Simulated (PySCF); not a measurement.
**metadifluorobenzene (C6H4F2): NMR shifts and electronic excitations in gas and solvents**

Aim: compute the NMR shifts and electronic excitations of metadifluorobenzene (C6H4F2) (`Fc1cccc(F)c1`), and see what a dielectric continuum does where one was used.

Programs: PySCF 2.14.0, with density-fitted response routines of our own. Each step states its level of theory. These are calculated values for one molecule, in the gas phase or a continuum, unless marked as measured. Atoms are numbered from 0 throughout.

**Experimental background.**

From G. Saielli, R. Bini, A. Bagno, Computational 19F NMR. 2. Organic compounds, RSC Adv. 2014, ESI (exp. from Berger-Braun-Kalinowski 1994 and Everett 1995): ¹⁹F shift of F0, F6 against CFCl3 (phase not stated) -110.5 ppm.

NIST CCCBDB Release 22 (SRD 101), experimental dipoles reports, for the gas: dipole moment 1.58 D.

The runs below are set against these values where they give the same quantity.

## 1. The starting structure

12 atoms, charge 0, multiplicity 1; geometry from: GFN2-xTB. The atoms were then displaced at random by about 0.01 Å, so the start is not that level's minimum.

Bonds of the start (Å): F0–C1 1.35, C1–C2 1.37, C2–C3 1.42, C3–C4 1.39, C4–C5 1.39, C5–F6 1.33, C5–C7 1.37, C7–C1 1.38, C2–H8 1.08, C3–H9 1.04, C4–H10 1.08, C7–H11 1.09.

## 2. Geometry optimisation at PBE0-D3(BJ)/def2-SVP

The job: settings as JSON, then the geometry in Å.

```
{"job": {"xc": "PBE0", "basis": "def2-SVP", "d3": "d3bj", "grid": 1, "shake": 0.01, "kind": "geom"}, "charge": 0, "multiplicity": 1}
F     -1.579610    -2.193950    -0.143670
C     -0.799890    -1.097920    -0.076460
C      0.551450    -1.283510     0.034720
C      1.426250    -0.167000     0.114760
C      0.856150     1.100580     0.064590
C     -0.515900     1.256860    -0.045480
F     -1.029280     2.487210    -0.085570
C     -1.349140     0.171250    -0.124560
H      0.970380    -2.276120     0.094290
H      2.457040    -0.301500     0.221190
H      1.476710     1.979430     0.140570
H     -2.424470     0.296390    -0.203400
```

On the command line:

```
$ OMP_NUM_THREADS=1 python probes_run.py task.json out
```

This one command runs all jobs of the session in turn.

What it wrote:

```text
step   0  E = -429.94856301  max force = 0.064833
step   1  E = -429.94880886  max force = 0.017292
step   2  E = -429.95229162  max force = 0.005292
step   3  E = -429.95285132  max force = 0.007251
step   4  E = -429.95291683  max force = 0.008012
step   5  E = -429.95322900  max force = 0.001458
step   6  E = -429.95321038  max force = 0.002115
step   7  E = -429.95327037  max force = 0.000257
step   8  E = -429.95326972  max force = 0.000267
optimisation converged
```

Wall time 55 s (1 thread of Intel Xeon Platinum 8488C, shared host); peak memory 0.52 GiB.

Along the way:

```csv
step,energy from step 0 (eV),largest force component (eV/Å)
0,0.0000,3.3338
1,-0.0067,0.8892
2,-0.1015,0.2721
3,-0.1167,0.3729
4,-0.1185,0.4120
5,-0.1270,0.0750
6,-0.1265,0.1088
7,-0.1281,0.0132
8,-0.1281,0.0137
```

Distances of close pairs at the start and the end, largest changes first:

```csv
bond,before (Å),after (Å),change (Å)
C3–H9,1.045,1.092,+0.047
C2–C3,1.421,1.394,-0.027
C1–C2,1.369,1.390,+0.022
C5–C7,1.371,1.390,+0.019
F0–C1,1.347,1.330,-0.017
C4–H10,1.079,1.091,+0.012
C2–H8,1.079,1.091,+0.012
C1–C7,1.384,1.390,+0.006
```

The end geometry stands in the next job.

```csv
at the end point,value
point group (found at 0.08 Å tolerance),C2v
"rotational constants (GHz, main isotopes)","3.756, 1.763, 1.200"
dipole moment (D),1.34
```

## 3. Nuclear shieldings: PBE0/pcSseg-1 in benzene

The job: settings as JSON, then the geometry in Å.

```
{"job": {"kind": "nmr", "xc": "PBE0", "basis": "pcSseg-1", "solvent": "benzene", "pop": true}, "charge": 0, "multiplicity": 1}
F     -1.430978    -1.879416    -1.292660
C     -0.713281    -0.958945    -0.655081
C      0.637107    -1.191341    -0.418581
C      1.371765    -0.215275     0.252352
C      0.774491     0.969167     0.680167
C     -0.578320     1.160222     0.421385
F     -1.165327     2.284840     0.820986
C     -1.343511     0.210172    -0.245071
H      1.089218    -2.123407    -0.759869
H      2.433492    -0.381669     0.446894
H      1.335005     1.742265     1.207235
H     -2.403233     0.376262    -0.439304
```

With the program's defaults for keys left out, this is: GIAO PBE0/pcSseg-1 NMR shielding, non-relativistic, IEF-PCM benzene.

What it wrote:

```text
coarse grid: 11168 points
cycle   1  E = -430.0957319340  dE =  1.433e+00  |g| = 5.971e-01  |ddm| = 3.403e+00
cycle   2  E = -430.0556426483  dE =  4.009e-02  |g| = 7.832e-01  |ddm| = 1.015e+00
cycle   3  E = -430.1584393231  dE = -1.028e-01  |g| = 8.064e-02  |ddm| = 5.971e-01
cycle   4  E = -430.1597344268  dE = -1.295e-03  |g| = 3.502e-02  |ddm| = 8.750e-02
cycle   5  E = -430.1600332243  dE = -2.988e-04  |g| = 9.351e-03  |ddm| = 3.319e-02
cycle   6  E = -430.1600537626  dE = -2.054e-05  |g| = 2.279e-03  |ddm| = 8.678e-03
cycle   7  E = -430.1600549212  dE = -1.159e-06  |g| = 7.684e-04  |ddm| = 2.359e-03
final grid: 111944 points
cycle   8  E = -430.2193080008  dE = -3.054e-05  |g| = 7.628e-03  |ddm| = 3.185e-02
cycle   9  E = -430.2192983631  dE =  9.638e-06  |g| = 1.091e-02  |ddm| = 1.525e-02
cycle  10  E = -430.2193210908  dE = -2.273e-05  |g| = 1.068e-03  |ddm| = 9.235e-03
cycle  11  E = -430.2193212999  dE = -2.091e-07  |g| = 1.352e-04  |ddm| = 9.774e-04
cycle  12  E = -430.2193213029  dE = -2.973e-09  |g| = 4.541e-05  |ddm| = 1.325e-04
cycle  13  E = -430.2193213032  dE = -3.192e-10  |g| = 2.863e-05  |ddm| = 5.898e-05
converged SCF energy = -430.2193213032

GIAO shielding tensors (ppm)
atom      isotropic    diamagn.    paramagn.     s11        s22        s33       span
  0 F      286.498     477.133    -190.635    210.758    284.213    364.522    153.764
  1 C       13.260     252.806    -239.546    -74.823     28.985     85.619    160.443
  2 C       68.226     255.686    -187.460    -15.723     52.530    167.871    183.595
  3 C       47.684     255.158    -207.474    -59.142     25.394    176.800    235.942
  4 C       68.201     255.686    -187.485    -15.772     52.513    167.862    183.634
  5 C       13.252     252.804    -239.551    -74.812     28.966     85.603    160.415
  6 F      286.472     477.135    -190.663    210.710    284.223    364.484    153.774
  7 C       75.697     256.997    -181.300     11.217     58.034    157.840    146.623
  8 H       24.187      29.622      -5.435     20.746     24.960     26.856      6.110
  9 H       23.704      29.809      -6.105     20.391     24.610     26.111      5.720
 10 H       24.185      29.622      -5.437     20.744     24.957     26.853      6.109
 11 H       24.290      29.118      -4.828     20.512     25.061     27.297      6.785
```

Wall time 16 s (1 thread of Intel Xeon Platinum 8488C, shared host); peak memory 0.83 GiB.

Shifts follow as δ = σ(reference) − σ, with reference shieldings (ppm) from runs at the same level and on the same kind of geometry: ¹H TMS 31.25, ¹³C TMS 184.9, ¹⁹F CFCl3 178.7. The references are single molecules in the same continuum, so shifts against H2O, NH3, PH3, H3PO4 or CFCl3 are not on the usual liquid scales and can be off by tens of ppm. Atoms listed in one row are averaged.

```csv
atoms,environment,σ (ppm),δ (ppm),measured
"C1, C5",aromatic carbon bearing fluorine,13.3,171.6,–
C3,aromatic CH,47.7,137.2,–
"C2, C4",aromatic CH,68.2,116.7,–
C7,aromatic CH,75.7,109.2,–
H9,hydrogen on an aromatic CH,23.70,7.55,–
"H8, H10",hydrogen on an aromatic CH,24.19,7.07,–
H11,hydrogen on an aromatic CH,24.29,6.96,–
"F0, F6",aryl fluorine,286.5,-107.7,-110.5
```

Sources of the measured values: G. Saielli, R. Bini, A. Bagno, Computational 19F NMR. 2. Organic compounds, RSC Adv. 2014, ESI (exp. from Berger-Braun-Kalinowski 1994 and Everett 1995), against CFCl3.

Charges from the same density, by scheme (e):

```csv
atoms,Mulliken,IAO,Hirshfeld,ESP fit
"F0, F6",-0.27,-0.26,-0.08,-0.21
"C1, C5",0.33,0.30,0.09,0.49
"C2, C4",-0.16,-0.21,-0.07,-0.44
C3,-0.08,-0.13,-0.04,0.00
C7,-0.22,-0.24,-0.09,-0.52
```

Mayer bond orders: F0–C1 0.89, C1–C2 1.43, C2–C3 1.42, C3–C4 1.42, C4–C5 1.43, C5–F6 0.89, C5–C7 1.40, C7–C1 1.40.

Ring of atoms C1, C2, C3, C4, C5, C7: NICS(0) -11.8, NICS(1) -11.4, NICS(1)zz -27.3 ppm (means of both faces).

## 4. NMR shieldings: PBE0/pcSseg-1 in chloroform

Same as in step 3 but for these lines:

```diff
@@ -1,2 +1,2 @@
-{"job": {"kind": "nmr", "xc": "PBE0", "basis": "pcSseg-1", "solvent": "benzene", "pop": true}, "charge": 0, "multiplicity": 1}
+{"job": {"kind": "nmr", "xc": "PBE0", "basis": "pcSseg-1", "solvent": "chloroform", "pop": false}, "charge": 0, "multiplicity": 1}
 F     -1.430978    -1.879416    -1.292660
```

Method: GIAO PBE0/pcSseg-1 NMR shielding, non-relativistic, IEF-PCM chloroform.

What it wrote:

```text
coarse grid: 11168 points
cycle   1  E = -430.0974930678  dE =  1.432e+00  |g| = 5.950e-01  |ddm| = 3.402e+00
cycle   2  E = -430.0586121514  dE =  3.888e-02  |g| = 7.768e-01  |ddm| = 1.001e+00
cycle   3  E = -430.1599082010  dE = -1.013e-01  |g| = 7.641e-02  |ddm| = 5.835e-01
cycle   4  E = -430.1610524001  dE = -1.144e-03  |g| = 3.309e-02  |ddm| = 7.953e-02
cycle   5  E = -430.1613148515  dE = -2.625e-04  |g| = 8.748e-03  |ddm| = 3.072e-02
cycle   6  E = -430.1613326346  dE = -1.778e-05  |g| = 2.001e-03  |ddm| = 7.663e-03
cycle   7  E = -430.1613335348  dE = -9.003e-07  |g| = 5.709e-04  |ddm| = 1.914e-03
final grid: 111944 points
cycle   8  E = -430.2205787924  dE = -3.110e-05  |g| = 7.408e-03  |ddm| = 3.210e-02
cycle   9  E = -430.2205707035  dE =  8.089e-06  |g| = 1.038e-02  |ddm| = 1.446e-02
cycle  10  E = -430.2205912608  dE = -2.056e-05  |g| = 1.070e-03  |ddm| = 8.656e-03
cycle  11  E = -430.2205914647  dE = -2.039e-07  |g| = 1.272e-04  |ddm| = 9.509e-04
cycle  12  E = -430.2205914674  dE = -2.677e-09  |g| = 2.647e-05  |ddm| = 1.095e-04
cycle  13  E = -430.2205914675  dE = -1.049e-10  |g| = 1.548e-05  |ddm| = 3.145e-05
converged SCF energy = -430.2205914675

GIAO shielding tensors (ppm)
atom      isotropic    diamagn.    paramagn.     s11        s22        s33       span
  0 F      288.161     477.280    -189.119    213.372    285.963    365.149    151.776
  1 C       13.373     252.994    -239.621    -74.801     29.634     85.285    160.085
  2 C       67.968     255.630    -187.662    -15.943     51.614    168.234    184.177
  3 C       47.330     255.080    -207.750    -59.316     24.068    177.238    236.554
  4 C       67.943     255.630    -187.687    -15.992     51.595    168.225    184.217
  5 C       13.365     252.993    -239.627    -74.790     29.617     85.268    160.058
  6 F      288.139     477.283    -189.144    213.330    285.977    365.109    151.779
  7 C       75.710     256.943    -181.233     11.451     57.472    158.207    146.756
  8 H       24.101      29.542      -5.441     20.634     24.890     26.779      6.145
  9 H       23.609      29.719      -6.110     20.264     24.556     26.006      5.742
 10 H       24.099      29.542      -5.443     20.632     24.887     26.776      6.144
 11 H       24.216      29.018      -4.802     20.400     25.036     27.212      6.813
```

Wall time 14 s (1 thread of Intel Xeon Platinum 8488C, shared host); peak memory 0.89 GiB.

This run: δ C1 171.8, C3 137.8, C2 117.2, C7 109.5, H9 7.64, H8 7.15 ppm (means over like atoms).

## 5. Nuclear shieldings: PBE0/pcSseg-1 in dimethylsulfoxide

Same as in step 4 but for these lines:

```diff
@@ -1,2 +1,2 @@
-{"job": {"kind": "nmr", "xc": "PBE0", "basis": "pcSseg-1", "solvent": "chloroform", "pop": false}, "charge": 0, "multiplicity": 1}
+{"job": {"kind": "nmr", "xc": "PBE0", "basis": "pcSseg-1", "solvent": "dimethylsulfoxide", "pop": false}, "charge": 0, "multiplicity": 1}
 F     -1.430978    -1.879416    -1.292660
```

Method: GIAO PBE0/pcSseg-1 NMR shielding, non-relativistic, IEF-PCM dimethylsulfoxide.

What it wrote:

```text
coarse grid: 11168 points
cycle   1  E = -430.0992581798  dE =  1.430e+00  |g| = 5.931e-01  |ddm| = 3.401e+00
cycle   2  E = -430.0616567257  dE =  3.760e-02  |g| = 7.706e-01  |ddm| = 9.898e-01
cycle   3  E = -430.1614156282  dE = -9.976e-02  |g| = 7.245e-02  |ddm| = 5.702e-01
cycle   4  E = -430.1624272667  dE = -1.012e-03  |g| = 3.146e-02  |ddm| = 7.304e-02
cycle   5  E = -430.1626601940  dE = -2.329e-04  |g| = 8.325e-03  |ddm| = 2.865e-02
cycle   6  E = -430.1626760334  dE = -1.584e-05  |g| = 1.804e-03  |ddm| = 6.964e-03
cycle   7  E = -430.1626767681  dE = -7.348e-07  |g| = 3.778e-04  |ddm| = 1.607e-03
final grid: 111944 points
cycle   8  E = -430.2219136715  dE = -3.167e-05  |g| = 7.168e-03  |ddm| = 3.240e-02
cycle   9  E = -430.2219070357  dE =  6.636e-06  |g| = 9.833e-03  |ddm| = 1.364e-02
cycle  10  E = -430.2219254496  dE = -1.841e-05  |g| = 1.071e-03  |ddm| = 8.074e-03
cycle  11  E = -430.2219256486  dE = -1.991e-07  |g| = 1.253e-04  |ddm| = 9.340e-04
cycle  12  E = -430.2219256511  dE = -2.437e-09  |g| = 3.077e-05  |ddm| = 1.058e-04
cycle  13  E = -430.2219256512  dE = -1.446e-10  |g| = 1.877e-05  |ddm| = 3.804e-05
converged SCF energy = -430.2219256512

GIAO shielding tensors (ppm)
atom      isotropic    diamagn.    paramagn.     s11        s22        s33       span
  0 F      289.703     477.422    -187.719    215.811    287.556    365.740    149.929
  1 C       13.486     253.191    -239.705    -74.773     30.280     84.952    159.725
  2 C       67.689     255.559    -187.869    -16.169     50.626    168.612    184.781
  3 C       46.919     254.979    -208.059    -59.516     22.567    177.708    237.224
  4 C       67.667     255.559    -187.892    -16.214     50.614    168.602    184.816
  5 C       13.480     253.191    -239.712    -74.762     30.265     84.935    159.697
  6 F      289.689     477.425    -187.736    215.783    287.583    365.702    149.919
  7 C       75.732     256.877    -181.146     11.713     56.900    158.583    146.870
  8 H       24.008      29.457      -5.449     20.513     24.813     26.698      6.184
  9 H       23.504      29.619      -6.116     20.124     24.496     25.890      5.766
 10 H       24.006      29.458      -5.452     20.512     24.811     26.695      6.183
 11 H       24.139      28.915      -4.777     20.282     25.011     27.123      6.841
```

It took 14 s on 1 thread of Intel Xeon Platinum 8488C, shared host; peak memory 0.85 GiB.

Key values: δ C1 172.0, C3 138.6, C2 117.8, C7 109.8, H9 7.74, H8 7.23 ppm (means over like atoms).

## 6. NMR shieldings: WP04/pcSseg-1 in chloroform

Same as in step 5 but for these lines:

```diff
@@ -1,2 +1,2 @@
-{"job": {"kind": "nmr", "xc": "PBE0", "basis": "pcSseg-1", "solvent": "dimethylsulfoxide", "pop": false}, "charge": 0, "multiplicity": 1}
+{"job": {"kind": "nmr", "xc": "WP04", "basis": "pcSseg-1", "solvent": "chloroform", "pop": false}, "charge": 0, "multiplicity": 1}
 F     -1.430978    -1.879416    -1.292660
```

Level: GIAO WP04/pcSseg-1 NMR shielding, non-relativistic, IEF-PCM chloroform.

What it wrote:

```text
coarse grid: 11168 points
cycle   1  E = -439.4144990407  dE =  1.288e+00  |g| = 9.843e-01  |ddm| = 3.525e+00
cycle   2  E = -439.2575417451  dE =  1.570e-01  |g| = 1.410e+00  |ddm| = 1.765e+00
cycle   3  E = -439.5600813096  dE = -3.025e-01  |g| = 1.774e-01  |ddm| = 1.146e+00
cycle   4  E = -439.5671827077  dE = -7.101e-03  |g| = 4.490e-02  |ddm| = 1.663e-01
cycle   5  E = -439.5675964638  dE = -4.138e-04  |g| = 2.136e-02  |ddm| = 4.699e-02
cycle   6  E = -439.5677152269  dE = -1.188e-04  |g| = 3.231e-03  |ddm| = 1.826e-02
cycle   7  E = -439.5677172129  dE = -1.986e-06  |g| = 1.707e-03  |ddm| = 3.740e-03
final grid: 111944 points
cycle   8  E = -439.6527276890  dE = -4.388e-05  |g| = 1.018e-02  |ddm| = 3.902e-02
cycle   9  E = -439.6526952962  dE =  3.239e-05  |g| = 1.684e-02  |ddm| = 2.056e-02
cycle  10  E = -439.6527490381  dE = -5.374e-05  |g| = 1.197e-03  |ddm| = 1.358e-02
cycle  11  E = -439.6527493447  dE = -3.066e-07  |g| = 2.419e-04  |ddm| = 1.161e-03
cycle  12  E = -439.6527493517  dE = -6.986e-09  |g| = 1.752e-04  |ddm| = 3.200e-04
cycle  13  E = -439.6527493598  dE = -8.151e-09  |g| = 2.271e-05  |ddm| = 1.519e-04
cycle  14  E = -439.6527493599  dE = -1.156e-10  |g| = 7.452e-06  |ddm| = 2.181e-05
converged SCF energy = -439.6527493599

GIAO shielding tensors (ppm)
atom      isotropic    diamagn.    paramagn.     s11        s22        s33       span
  0 F      292.829     480.901    -188.073    219.625    298.917    359.944    140.319
  1 C        0.550     255.146    -254.596    -85.485     15.908     71.226    156.711
  2 C       54.369     256.529    -202.160    -29.980     36.954    156.133    186.113
  3 C       36.078     255.928    -219.850    -70.790     14.990    164.033    234.823
  4 C       54.344     256.528    -202.184    -30.028     36.938    156.122    186.149
  5 C        0.541     255.145    -254.604    -85.476     15.888     71.211    156.687
  6 F      292.813     480.903    -188.090    219.586    298.929    359.923    140.337
  7 C       62.137     257.944    -195.807     -2.680     41.649    147.442    150.121
  8 H       24.600      29.954      -5.355     21.198     25.105     27.496      6.299
  9 H       24.205      30.217      -6.012     20.993     24.847     26.774      5.781
 10 H       24.597      29.955      -5.357     21.196     25.102     27.494      6.298
 11 H       24.705      29.411      -4.706     20.939     25.228     27.948      7.009
```

It took 15 s on 1 thread of Intel Xeon Platinum 8488C, shared host; peak memory 0.84 GiB.

Key values: δ C1 172.6, C3 137.0, C2 118.8, C7 111.0, H9 7.34, H8 6.95 ppm (means over like atoms).

## 7. NMR shieldings: wB97X-D/pcSseg-1 in chloroform

Same as in step 6 but for these lines:

```diff
@@ -1,2 +1,2 @@
-{"job": {"kind": "nmr", "xc": "WP04", "basis": "pcSseg-1", "solvent": "chloroform", "pop": false}, "charge": 0, "multiplicity": 1}
+{"job": {"kind": "nmr", "xc": "wB97X-D", "basis": "pcSseg-1", "solvent": "chloroform", "pop": false}, "charge": 0, "multiplicity": 1}
 F     -1.430978    -1.879416    -1.292660
```

Level: GIAO wB97X-D/pcSseg-1 NMR shielding, non-relativistic, IEF-PCM chloroform.

What it wrote:

```text
coarse grid: 11168 points
cycle   1  E = -430.3996818372  dE =  1.705e+00  |g| = 6.497e-01  |ddm| = 3.380e+00
cycle   2  E = -430.4066880742  dE = -7.006e-03  |g| = 6.960e-01  |ddm| = 8.956e-01
cycle   3  E = -430.4785427999  dE = -7.185e-02  |g| = 6.015e-02  |ddm| = 4.615e-01
cycle   4  E = -430.4791497526  dE = -6.070e-04  |g| = 2.612e-02  |ddm| = 5.802e-02
cycle   5  E = -430.4793013081  dE = -1.516e-04  |g| = 6.565e-03  |ddm| = 2.945e-02
cycle   6  E = -430.4793114038  dE = -1.010e-05  |g| = 1.146e-03  |ddm| = 6.554e-03
cycle   7  E = -430.4793119350  dE = -5.312e-07  |g| = 6.453e-04  |ddm| = 1.842e-03
final grid: 111944 points
cycle   8  E = -430.5414201737  dE = -1.474e-04  |g| = 6.998e-03  |ddm| = 6.374e-02
cycle   9  E = -430.5414201840  dE = -1.030e-08  |g| = 7.555e-03  |ddm| = 1.363e-02
cycle  10  E = -430.5414278648  dE = -7.681e-06  |g| = 4.650e-04  |ddm| = 4.902e-03
cycle  11  E = -430.5414279408  dE = -7.599e-08  |g| = 2.075e-04  |ddm| = 1.078e-03
cycle  12  E = -430.5414279527  dE = -1.194e-08  |g| = 4.984e-05  |ddm| = 2.134e-04
cycle  13  E = -430.5414279550  dE = -2.282e-09  |g| = 2.673e-05  |ddm| = 1.401e-04
cycle  14  E = -430.5414279554  dE = -3.577e-10  |g| = 8.495e-06  |ddm| = 4.725e-05
converged SCF energy = -430.5414279554

GIAO shielding tensors (ppm)
atom      isotropic    diamagn.    paramagn.     s11        s22        s33       span
  0 F      296.424     477.519    -181.095    223.776    295.805    369.689    145.913
  1 C       12.010     253.550    -241.540    -79.426     30.189     85.266    164.692
  2 C       66.979     256.142    -189.163    -18.308     51.058    168.189    186.497
  3 C       45.772     255.577    -209.805    -63.171     22.963    177.524    240.695
  4 C       66.954     256.140    -189.187    -18.353     51.036    168.177    186.529
  5 C       12.003     253.548    -241.545    -79.416     30.175     85.249    164.665
  6 F      296.395     477.521    -181.127    223.723    295.816    369.646    145.922
  7 C       74.685     257.613    -182.928      9.388     56.645    158.023    148.634
  8 H       24.192      29.557      -5.365     20.726     24.962     26.887      6.161
  9 H       23.689      29.756      -6.067     20.418     24.570     26.080      5.661
 10 H       24.189      29.557      -5.368     20.724     24.960     26.884      6.160
 11 H       24.293      29.032      -4.739     20.461     25.101     27.317      6.856
```

Run time: 19 s. Hardware: 1 thread of Intel Xeon Platinum 8488C, shared host; peak memory 0.85 GiB.

This run: δ C1 173.3, C3 139.5, C2 118.3, C7 110.6, H9 7.67, H8 7.17 ppm (means over like atoms).

(Part 1 of 2 ends here.)
